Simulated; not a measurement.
# YS: single points about a listed cell

Aim: see how energy, forces, stress and gap of YS answer to moves of single atoms, random distortions, further strains and shifts, swapped elements, other functionals. Nothing is relaxed unless a step says so.

Method: DFT PBEsol, scalar-relativistic, plane waves, PAW.

1 further run of the same task is left out (set aside as unsound or not needed).

### Step 1. The starting structure

Symmetry: Fm-3m, No. 225, cubic system. Conventional cell: a = 5.487 Å, b = 5.487 Å, c = 5.487 Å, α = 90.00°, β = 90.00°, γ = 90.00°. Y (site symmetry m-3m) is surrounded by 6 S at 2.74 Å. S (site symmetry m-3m) has 6 Y at 2.74 Å as nearest neighbours.

Structure file:

```xyz
2
Lattice="0.0000 2.7437 2.7436 2.7437 0.0000 2.7436 2.7437 2.7437 0.0000" Properties=species:S:1:pos:R:3 pbc="T T T"
Y     2.7437    2.7437    2.7436
S     0.0000    0.0000    0.0000
```

The structure comes from the Crystallography Open Database.

### Step 2. Random moves and strain, cell strained

The change: strain xx, yy, zz, yz, xz, xy = -0.3, -0.5, -1.9, -0.8, +1.0, +0.4 %; atoms moved by 0.06 Å root mean square, at most 0.06 Å.

The input, input.yaml:

```yaml
crystal:
  lattice:
    - [0.03895983, 2.7083940975, 2.670559164]
    - [2.762416566, -0.0091912275, 2.7187102215]
    - [2.746503396, 2.740631985, 0.0067219425]
  atoms:
    - { symbol: "Y", position: [0.5038415979, 0.5031235763, 0.51117125] }
    - { symbol: S, position: [-0.0038415979, -0.0031235763, -0.01117125] }
basis:
  ecutwfc: 420
kpoints:
  mp_grid: { grid: [12, 12, 12] }
hamiltonian:
  xc: pbesol
scf:
  occupations: { method: gaussian, width: 0.1 }
output:
  forces: true
  stress: true
  eigenvalues: true
```

What it wrote, shortened:

```text
Warning: RAYON_NUM_THREADS=1 ignored (pool sized by the plan → 1); use --threads N
[...]
Pseudopotentials: kind: paw
Pseudopotential: Y, paw, valence charge 11, recommended cutoff 420 eV (normal), Y.paw
Pseudopotential: S, paw, valence charge 6, recommended cutoff 420 eV (normal), S.paw
Functional definition: PBEsol
[...]
Crystal: 2 atoms, lattice volume = 40.168 Å³
Basis set: ecut = 420 eV, 791 PW (Γ), exchange–correlation on 54×54×54 points (8 copies of the dense FFT grid, shifted against one another)
Bands: 13, of which v1, the nominal top of the filled ones, is band 9 counted from 1 (8 counted from 0)
Symmetry: 1 space group operations
Space group: P1 (ITA 1), of the structure as read, at distance tolerance 3.4e-5 Å
k-points: 868 of 1728 (time reversal used)
[...]
SCF iter   1: F=—  HF=-4684.205533 eV  |F-HF|=—  |Δ(HF+E_count)|=         —  Δρ=3.58e-3  dr2=6.95e-3  ethr=1.77e-3  ⟨swp⟩=5.5  Hψ=64346  notcnv=0
[...]
SCF iter   7: F=-4684.200941 eV  HF=-4684.200941 eV  |F-HF|=1.31e-8  |Δ(HF+E_count)|=   2.71e-8  Δρ=5.26e-6  dr2=1.77e-8  ethr=5.88e-10  ⟨swp⟩=4.0  Hψ=33127  notcnv=0
[...]
SCF converged after 7 iterations
Free energy (F): -4684.200941 eV
[...]
E sigma→0 (E₀):  -4684.199464 eV
Entropy (-TS):   -0.002954 eV (-1.477 meV/atom)
Fermi energy:    12.682479 eV
[...]
--- Forces (eV/Å), atoms counted from 1 ---
  atom   1  Y     -0.59440200    -0.63310491    -0.34218021
  atom   2  S      0.59440259     0.63310493     0.34218100
[...]
--- Stress (GPa, compression-positive) ---
        0.761438      -0.459359      -0.650255
       -0.459359       1.341078       0.270781
       -0.650255       0.270781       4.052903
  P = ⅓ Tr σ = 2.0518 GPa (20.518 kbar)
--- Band table (eV; the first three rows and the last of 868) ---
  k-point 0: bands = ["-30.4295", "-10.4118", "-10.4080", "-10.3895", "-2.4763", "9.1975", "9.2149", "9.3253", "12.3927", "12.4823", "12.7141", "13.3976", "13.4161"]
[...]
```

Run time: 22 s. Hardware: 1 thread of an x86-64 CPU, shared host; peak memory 0.82 GiB.

### Step 3. Substitution of an element, cell strained: S → Se, first probe

The change: Se takes all sites of S, and lengths are scaled by 1.031 as a first guess of the size; strain xx, yy, zz, yz, xz, xy = +4.5, +4.5, +4.5, +0.0, +0.0, +0.0 %.

The input, input.yaml:

```yaml
crystal:
  lattice:
    - [0.0, 2.9557447476, 2.9557447476]
    - [2.9557447476, 0.0, 2.9557447476]
    - [2.9557447476, 2.9557447476, 0.0]
  atoms:
    - { symbol: "Y", position: [0.5, 0.5, 0.5] }
    - { symbol: Se, position: [0.0, 0.0, 0.0] }
basis:
  ecutwfc: 420
kpoints:
  mp_grid: { grid: [6, 6, 6] }
hamiltonian:
  xc: pbesol
scf:
  occupations: { method: gaussian, width: 0.1 }
output:
  forces: true
  stress: true
  eigenvalues: true
```

What it wrote, shortened:

```text
[...]
SCF converged after 6 iterations
Free energy (F): -9222.872836 eV
[...]
E sigma→0 (E₀):  -9222.871823 eV
Entropy (-TS):   -0.002026 eV (-1.013 meV/atom)
Fermi energy:    11.457869 eV
[...]
--- Forces (eV/Å), atoms counted from 1 ---
  atom   1  Y      0.00000000    -0.00000000     0.00000000
  atom   2  Se    -0.00000000    -0.00000000    -0.00000000
[...]
--- Stress (GPa, compression-positive) ---
       -7.751562       0.000000       0.000000
        0.000000      -7.751562       0.000000
        0.000000      -0.000000      -7.751562
  P = ⅓ Tr σ = -7.7516 GPa (-77.516 kbar)
--- Band table (eV; the first three rows and the last of 16) ---
  k-point 0: bands = ["-37.5434", "-37.5434", "-37.5342", "-37.5342", "-37.5342", "-32.3788", "-12.3490", "-12.3490", "-12.3490", "-3.3905", "8.4442", "8.4442", "8.4442", "11.2988", "11.2988", "11.2988", "11.5438", "11.9764"]
[...]
```

Run time: 0.7 s. Hardware: 1 thread of an x86-64 CPU, shared host; peak memory 0.36 GiB.

### Step 4. One element swapped, cell strained: S → Se

Changes to input.yaml since step 3:

```diff
@@ -11,3 +11,3 @@
 kpoints:
-  mp_grid: { grid: [6, 6, 6] }
+  mp_grid: { grid: [12, 12, 12] }
 hamiltonian:
@@ -20 +20,2 @@
   eigenvalues: true
+  populations: true
```

What it wrote, shortened:

```text
Warning: RAYON_NUM_THREADS=1 ignored (pool sized by the plan → 1); use --threads N
[...]
Pseudopotentials: kind: paw
Pseudopotential: Y, paw, valence charge 11, recommended cutoff 420 eV (normal), Y.paw
Pseudopotential: Se, paw, valence charge 16, recommended cutoff 420 eV (normal), Se.paw
Functional definition: PBEsol
[...]
Crystal: 2 atoms, lattice volume = 51.645 Å³
Basis set: ecut = 420 eV, 965 PW (Γ), exchange–correlation on 60×60×60 points (8 copies of the dense FFT grid, shifted against one another)
Bands: 18, of which v1, the nominal top of the filled ones, is band 14 counted from 1 (13 counted from 0)
Symmetry: 48 space group operations
Space group: Fm-3m (ITA 225), of the structure as read, at distance tolerance 3.7e-5 Å
k-points: 72 of 1728
[...]
SCF iter   1: F=—  HF=-9222.859249 eV  |F-HF|=—  |Δ(HF+E_count)|=         —  Δρ=2.39e-3  dr2=3.69e-3  ethr=1.77e-3  ⟨swp⟩=6.0  Hψ=5839  notcnv=0
[...]
SCF converged after 6 iterations
Free energy (F): -9222.856578 eV
[...]
E sigma→0 (E₀):  -9222.854654 eV
Entropy (-TS):   -0.003847 eV (-1.924 meV/atom)
Fermi energy:    11.473026 eV
[...]
--- Forces (eV/Å), atoms counted from 1 ---
  atom   1  Y      0.00000000     0.00000000     0.00000000
  atom   2  Se     0.00000000    -0.00000000     0.00000000
[...]
--- Stress (GPa, compression-positive) ---
       -7.762204       0.000000       0.000000
        0.000000      -7.762204      -0.000000
        0.000000      -0.000000      -7.762204
  P = ⅓ Tr σ = -7.7622 GPa (-77.622 kbar)
--- Band table (eV; the first three rows and the last of 72) ---
  k-point 0: bands = ["-37.5560", "-37.5560", "-37.5468", "-37.5468", "-37.5468", "-32.3668", "-12.3380", "-12.3380", "-12.3380", "-3.3966", "8.4389", "8.4389", "8.4389", "11.3026", "11.3026", "11.3026", "11.5430", "11.9809"]
[...]
--- Löwdin populations: 2 sites ---
  site symbol       q [e]
     0      Y     10.6054
     1     Se     16.3213
  spilling = 0.002715 (of n_electrons = 27.000000)
```

It took 2.2 s on 1 thread of an x86-64 CPU, shared host; peak memory 0.42 GiB.

By site:

```
atom  Löwdin electrons
  Y1             10.61
 Se2             16.32
```

### Step 5. A single atom displaced

The change: atom 1 (Y) moved by 0.23 Å.

The input, input.yaml:

```yaml
crystal:
  lattice:
    - [0.0, 2.74365, 2.74365]
    - [2.74365, 0.0, 2.74365]
    - [2.74365, 2.74365, 0.0]
  atoms:
    - { symbol: "Y", position: [0.5410037723, 0.4589962277, 0.5410037723] }
    - { symbol: S, position: [0.0, 0.0, 0.0] }
basis:
  ecutwfc: 420
kpoints:
  mp_grid: { grid: [12, 12, 12] }
hamiltonian:
  xc: pbesol
scf:
  occupations: { method: gaussian, width: 0.1 }
output:
  forces: true
  stress: true
  eigenvalues: true
```

What it wrote, shortened:

```text
Warning: RAYON_NUM_THREADS=1 ignored (pool sized by the plan → 1); use --threads N
[...]
Pseudopotentials: kind: paw
Pseudopotential: Y, paw, valence charge 11, recommended cutoff 420 eV (normal), Y.paw
Pseudopotential: S, paw, valence charge 6, recommended cutoff 420 eV (normal), S.paw
Functional definition: PBEsol
[...]
Crystal: 2 atoms, lattice volume = 41.306 Å³
Basis set: ecut = 420 eV, 869 PW (Γ), exchange–correlation on 54×54×54 points (8 copies of the dense FFT grid, shifted against one another)
Bands: 13, of which v1, the nominal top of the filled ones, is band 9 counted from 1 (8 counted from 0)
Symmetry: 8 space group operations
Space group: I4mm (ITA 107), of the structure as read, at distance tolerance 3.5e-5 Å
k-points: 163 of 1728 (time reversal used)
[...]
SCF iter   1: F=—  HF=-4684.072458 eV  |F-HF|=—  |Δ(HF+E_count)|=         —  Δρ=3.57e-3  dr2=7.21e-3  ethr=1.77e-3  ⟨swp⟩=5.6  Hψ=12060  notcnv=0
[...]
SCF iter   6: F=-4684.067629 eV  HF=-4684.067629 eV  |F-HF|=1.53e-8  |Δ(HF+E_count)|=   4.62e-8  Δρ=8.26e-6  dr2=3.57e-8  ethr=5.88e-10  ⟨swp⟩=6.6  Hψ=10417  notcnv=0
[...]
SCF converged after 6 iterations
Free energy (F): -4684.067629 eV
[...]
E sigma→0 (E₀):  -4684.065599 eV
Entropy (-TS):   -0.004059 eV (-2.029 meV/atom)
Fermi energy:    12.258397 eV
[...]
--- Forces (eV/Å), atoms counted from 1 ---
  atom   1  Y      0.00000000    -1.83052874     0.00000000
  atom   2  S      0.00000000     1.83051191     0.00000000
[...]
--- Stress (GPa, compression-positive) ---
       -1.861117      -0.000000       0.000000
       -0.000000       6.083556       0.000000
        0.000000       0.000000      -1.861117
  P = ⅓ Tr σ = 0.7871 GPa (7.871 kbar)
--- Band table (eV; the first three rows and the last of 163) ---
  k-point 0: bands = ["-30.8739", "-10.8955", "-10.8385", "-10.8385", "-2.7560", "8.6938", "8.7173", "8.7173", "12.1790", "12.3865", "12.3865", "13.0106", "13.3709"]
[...]
```

Wall time 3.8 s (1 thread of an x86-64 CPU, shared host); peak memory 0.44 GiB.

### Step 6. Functional and cell changed: LDA

Against the listed cell: strain xx, yy, zz, yz, xz, xy = -0.6, -0.6, -0.6, +0.0, +0.0, +0.0 %.

The input, input.yaml:

```yaml
crystal:
  lattice:
    - [0.0, 2.7262826955, 2.7262826955]
    - [2.7262826955, 0.0, 2.7262826955]
    - [2.7262826955, 2.7262826955, 0.0]
  atoms:
    - { symbol: "Y", position: [0.5, 0.5, 0.5] }
    - { symbol: S, position: [0.0, 0.0, 0.0] }
basis:
  ecutwfc: 420
kpoints:
  mp_grid: { grid: [14, 14, 14] }
hamiltonian:
  xc: lda
scf:
  occupations: { method: gaussian, width: 0.1 }
output:
  forces: true
  stress: true
  eigenvalues: true
```

What it wrote, shortened:

```text
Warning: RAYON_NUM_THREADS=1 ignored (pool sized by the plan → 1); use --threads N
[...]
Pseudopotentials: kind: paw
Pseudopotential: Y, paw, valence charge 11, recommended cutoff 420 eV (normal), Y.paw
Pseudopotential: S, paw, valence charge 6, recommended cutoff 420 eV (normal), S.paw
Functional definition: SPW92
[...]
Crystal: 2 atoms, lattice volume = 40.527 Å³
Basis set: ecut = 420 eV, 821 PW (Γ)
Bands: 13, of which v1, the nominal top of the filled ones, is band 9 counted from 1 (8 counted from 0)
Symmetry: 48 space group operations
Space group: Fm-3m (ITA 225), of the structure as read, at distance tolerance 3.4e-5 Å
k-points: 104 of 2744
[...]
SCF iter   1: F=—  HF=-4619.514739 eV  |F-HF|=—  |Δ(HF+E_count)|=         —  Δρ=5.60e-3  dr2=6.43e-3  ethr=1.77e-3  ⟨swp⟩=5.4  Hψ=7598  notcnv=0
[...]
SCF iter   6: F=-4619.510735 eV  HF=-4619.510735 eV  |F-HF|=1.35e-8  |Δ(HF+E_count)|=   3.64e-7  Δρ=5.00e-6  dr2=1.77e-8  ethr=5.88e-10  ⟨swp⟩=4.1  Hψ=5575  notcnv=0
[...]
SCF converged after 6 iterations
Free energy (F): -4619.510735 eV
[...]
E sigma→0 (E₀):  -4619.507830 eV
Entropy (-TS):   -0.005809 eV (-2.905 meV/atom)
Fermi energy:    12.405214 eV
[...]
--- Forces (eV/Å), atoms counted from 1 ---
  atom   1  Y      0.00000000    -0.00000000    -0.00000000
  atom   2  S      0.00000000    -0.00000000    -0.00000000
[...]
--- Stress (GPa, compression-positive) ---
       -2.043630       0.000000       0.000000
       -0.000000      -2.043630       0.000000
        0.000000      -0.000000      -2.043630
  P = ⅓ Tr σ = -2.0436 GPa (-20.436 kbar)
--- Band table (eV; the first three rows and the last of 104) ---
  k-point 0: bands = ["-30.7255", "-10.7082", "-10.7082", "-10.7082", "-2.6682", "9.0657", "9.0657", "9.0657", "12.1866", "12.1866", "12.1866", "13.0470", "13.0470"]
[...]
```

Wall time 1.6 s (1 thread of an x86-64 CPU, shared host); peak memory 0.39 GiB.

### Step 7. A distortion of lower symmetry

What differs from the listed cell: strain xx, yy, zz, yz, xz, xy = -0.4, -0.4, -1.9, +0.0, +0.0, +0.0 %.

The input, input.yaml:

```yaml
crystal:
  lattice:
    - [0.0, 2.731632813, 2.690478063]
    - [2.731632813, 0.0, 2.690478063]
    - [2.731632813, 2.731632813, 0.0]
  atoms:
    - { symbol: "Y", position: [0.5, 0.5, 0.5] }
    - { symbol: S, position: [0.0, 0.0, 0.0] }
basis:
  ecutwfc: 420
kpoints:
  mp_grid: { grid: [12, 12, 12] }
hamiltonian:
  xc: pbesol
scf:
  occupations: { method: gaussian, width: 0.1 }
output:
  forces: true
  stress: true
  eigenvalues: true
  populations: true
```

What it wrote, shortened:

```text
Warning: RAYON_NUM_THREADS=1 ignored (pool sized by the plan → 1); use --threads N
[...]
Pseudopotentials: kind: paw
Pseudopotential: Y, paw, valence charge 11, recommended cutoff 420 eV (normal), Y.paw
Pseudopotential: S, paw, valence charge 6, recommended cutoff 420 eV (normal), S.paw
Functional definition: PBEsol
[...]
Crystal: 2 atoms, lattice volume = 40.152 Å³
Basis set: ecut = 420 eV, 781 PW (Γ), exchange–correlation on 54×54×54 points (8 copies of the dense FFT grid, shifted against one another)
Bands: 13, of which v1, the nominal top of the filled ones, is band 9 counted from 1 (8 counted from 0)
Symmetry: 16 space group operations
Space group: I4/mmm (ITA 139), of the structure as read, at distance tolerance 3.4e-5 Å
k-points: 163 of 1728
[...]
SCF iter   1: F=—  HF=-4684.263584 eV  |F-HF|=—  |Δ(HF+E_count)|=         —  Δρ=3.61e-3  dr2=7.27e-3  ethr=1.77e-3  ⟨swp⟩=5.5  Hψ=11996  notcnv=0
[...]
SCF converged after 7 iterations
Free energy (F): -4684.259096 eV
[...]
E sigma→0 (E₀):  -4684.257736 eV
Entropy (-TS):   -0.002721 eV (-1.360 meV/atom)
Fermi energy:    12.704998 eV
[...]
--- Forces (eV/Å), atoms counted from 1 ---
  atom   1  Y      0.00000000     0.00000000     0.00000000
  atom   2  S     -0.00000000     0.00000000    -0.00000000
[...]
--- Stress (GPa, compression-positive) ---
        0.107803       0.000000       0.000000
        0.000000       0.107803       0.000000
        0.000000       0.000000       4.029391
  P = ⅓ Tr σ = 1.4150 GPa (14.150 kbar)
--- Band table (eV; the first three rows and the last of 163) ---
  k-point 0: bands = ["-30.4325", "-10.4037", "-10.4007", "-10.4007", "-2.4746", "9.3046", "9.3046", "9.3574", "12.4266", "12.4266", "12.5749", "13.3074", "13.3522"]
[...]
--- Löwdin populations: 2 sites ---
  site symbol       q [e]
     0      Y     10.7329
     1      S      6.1812
  spilling = 0.005052 (of n_electrons = 17.000000)
```

Run time: 3.2 s. Hardware: 1 thread of an x86-64 CPU, shared host; peak memory 0.42 GiB.

By site:

| atom | Löwdin electrons |
| --- | --- |
| Y1 | 10.73 |
| S2 | 6.18 |

### Step 8. A change within a subgroup

What differs from the listed cell: strain xx, yy, zz, yz, xz, xy = +4.1, +4.1, +4.1, +1.0, +1.0, -1.0 %; atoms moved by 0.25 Å root mean square, at most 0.25 Å.

The input, input.yaml:

```yaml
crystal:
  lattice:
    - [0.0, 2.882862801, 2.882862801]
    - [2.882862801, 0.0, 2.882862801]
    - [2.827989801, 2.827989801, 0.054873]
  atoms:
    - { symbol: "Y", position: [0.5263039322, 0.5263039322, 0.4210882033] }
    - { symbol: S, position: [-0.0263039322, -0.0263039322, 0.0789117967] }
basis:
  ecutwfc: 420
kpoints:
  mp_grid: { grid: [12, 12, 12] }
hamiltonian:
  xc: pbesol
scf:
  occupations: { method: gaussian, width: 0.1 }
output:
  forces: true
  stress: true
  eigenvalues: true
```

What it wrote, shortened:

```text
Warning: RAYON_NUM_THREADS=1 ignored (pool sized by the plan → 1); use --threads N
[...]
Pseudopotentials: kind: paw
Pseudopotential: Y, paw, valence charge 11, recommended cutoff 420 eV (normal), Y.paw
Pseudopotential: S, paw, valence charge 6, recommended cutoff 420 eV (normal), S.paw
Functional definition: PBEsol
[...]
Crystal: 2 atoms, lattice volume = 46.550 Å³
Basis set: ecut = 420 eV, 911 PW (Γ), exchange–correlation on 60×60×54 points (8 copies of the dense FFT grid, shifted against one another)
Bands: 13, of which v1, the nominal top of the filled ones, is band 9 counted from 1 (8 counted from 0)
Symmetry: 6 space group operations
Space group: R3m (ITA 160), of the structure as read, at distance tolerance 3.6e-5 Å
k-points: 189 of 1728 (time reversal used)
[...]
SCF iter   1: F=—  HF=-4683.482167 eV  |F-HF|=—  |Δ(HF+E_count)|=         —  Δρ=3.64e-3  dr2=8.29e-3  ethr=1.77e-3  ⟨swp⟩=6.4  Hψ=14145  notcnv=0
[...]
SCF iter   7: F=-4683.477645 eV  HF=-4683.477645 eV  |F-HF|=1.92e-9  |Δ(HF+E_count)|=   2.24e-8  Δρ=3.25e-6  dr2=5.50e-9  ethr=5.88e-10  ⟨swp⟩=4.8  Hψ=7910  notcnv=0
[...]
SCF converged after 7 iterations
Free energy (F): -4683.477645 eV
[...]
E sigma→0 (E₀):  -4683.473893 eV
Entropy (-TS):   -0.007504 eV (-3.752 meV/atom)
Fermi energy:    10.682362 eV
[...]
--- Forces (eV/Å), atoms counted from 1 ---
  atom   1  Y      1.22222871     1.22222871    -1.22222871
  atom   2  S     -1.22222870    -1.22222870     1.22222870
[...]
--- Stress (GPa, compression-positive) ---
       -3.277143      -0.639177       0.639177
       -0.639177      -3.277143       0.639177
        0.639177       0.639177      -3.277143
  P = ⅓ Tr σ = -3.2771 GPa (-32.771 kbar)
--- Band table (eV; the first three rows and the last of 189) ---
  k-point 0: bands = ["-32.6677", "-12.6743", "-12.6720", "-12.6720", "-3.9166", "6.6952", "6.6952", "7.0094", "10.7766", "10.7766", "10.9579", "12.3057", "12.4572"]
[...]
```

Wall time 6 s (1 thread of an x86-64 CPU, shared host); peak memory 0.48 GiB.

### Step 9. One atom moved

Against the listed cell: atom 1 (Y) moved by 0.38 Å.

The input, input.yaml:

```yaml
crystal:
  lattice:
    - [0.0, 2.74365, 2.74365]
    - [2.74365, 0.0, 2.74365]
    - [2.74365, 2.74365, 0.0]
  atoms:
    - { symbol: "Y", position: [0.5683396206, 0.4316603794, 0.5683396206] }
    - { symbol: S, position: [0.0, 0.0, 0.0] }
basis:
  ecutwfc: 420
kpoints:
  mp_grid: { grid: [12, 12, 12] }
hamiltonian:
  xc: pbesol
scf:
  occupations: { method: gaussian, width: 0.1 }
output:
  forces: true
  stress: true
  eigenvalues: true
```

What it wrote, shortened:

```text
Warning: RAYON_NUM_THREADS=1 ignored (pool sized by the plan → 1); use --threads N
[...]
Pseudopotentials: kind: paw
Pseudopotential: Y, paw, valence charge 11, recommended cutoff 420 eV (normal), Y.paw
Pseudopotential: S, paw, valence charge 6, recommended cutoff 420 eV (normal), S.paw
Functional definition: PBEsol
[...]
Crystal: 2 atoms, lattice volume = 41.306 Å³
Basis set: ecut = 420 eV, 869 PW (Γ), exchange–correlation on 54×54×54 points (8 copies of the dense FFT grid, shifted against one another)
Bands: 13, of which v1, the nominal top of the filled ones, is band 9 counted from 1 (8 counted from 0)
Symmetry: 8 space group operations
Space group: I4mm (ITA 107), of the structure as read, at distance tolerance 3.5e-5 Å
k-points: 163 of 1728 (time reversal used)
[...]
SCF iter   1: F=—  HF=-4683.676165 eV  |F-HF|=—  |Δ(HF+E_count)|=         —  Δρ=3.67e-3  dr2=7.20e-3  ethr=1.77e-3  ⟨swp⟩=5.9  Hψ=12426  notcnv=0
[...]
SCF iter   6: F=-4683.672089 eV  HF=-4683.672089 eV  |F-HF|=7.13e-9  |Δ(HF+E_count)|=   3.74e-8  Δρ=7.72e-6  dr2=2.31e-8  ethr=5.88e-10  ⟨swp⟩=6.1  Hψ=9834  notcnv=0
[...]
SCF converged after 6 iterations
Free energy (F): -4683.672089 eV
[...]
E sigma→0 (E₀):  -4683.670075 eV
Entropy (-TS):   -0.004026 eV (-2.013 meV/atom)
Fermi energy:    12.215003 eV
[...]
--- Forces (eV/Å), atoms counted from 1 ---
  atom   1  Y      0.00000000    -3.58186970     0.00000000
  atom   2  S      0.00000000     3.58183450     0.00000000
[...]
--- Stress (GPa, compression-positive) ---
       -2.031202      -0.000000       0.000000
       -0.000000      19.767373       0.000000
        0.000000       0.000000      -2.031202
  P = ⅓ Tr σ = 5.2350 GPa (52.350 kbar)
--- Band table (eV; the first three rows and the last of 163) ---
  k-point 0: bands = ["-30.8105", "-10.9475", "-10.7723", "-10.7723", "-2.7377", "8.3886", "8.3886", "8.3976", "12.2738", "12.7930", "12.7930", "13.0850", "13.3832"]
[...]
```

Run time: 4.3 s. Hardware: 1 thread of an x86-64 CPU, shared host; peak memory 0.44 GiB.

Sizes of the forces (eV/Å): Y1 3.58, S2 3.58.

### Step 10. Results

| step | case | energy (meV/atom) | pressure (GPa) | largest force (eV/Å) | gap on the mesh (eV) |
| --- | --- | --- | --- | --- | --- |
| 2 | random moves and strain, cell strained | +0.0 | 2.1 | 0.93 | 0.00 |
| 4 | one element swapped, cell strained: S → Se | n/a | -7.8 | 0.00 | 0.00 |
| 5 | a single atom displaced | +66.9 | 0.8 | 1.83 | 0.00 |
| 6 | functional and cell changed: LDA | n/a | -2.0 | 0.00 | 0.00 |
| 7 | a distortion of lower symmetry | -29.1 | 1.4 | 0.00 | 0.00 |
| 8 | a change within a subgroup | +362.8 | -3.3 | 2.12 | 0.00 |
| 9 | one atom moved | +264.7 | 5.2 | 3.58 | 0.00 |

Energies are counted from step 2, with the smearing taken to zero. Other atoms or functionals have another zero of energy (n/a). A gap of 0.00 means none on the mesh at this level.

**Reading.** Among the distorted cells of the listed formula and level the largest force, 3.58 eV/Å, comes in step 9, shared by 2 atoms. The distorted cells of the listed formula and level show no gap on the mesh. The final runs have no spin polarisation, so no magnetic state was tried and one may lie lower.
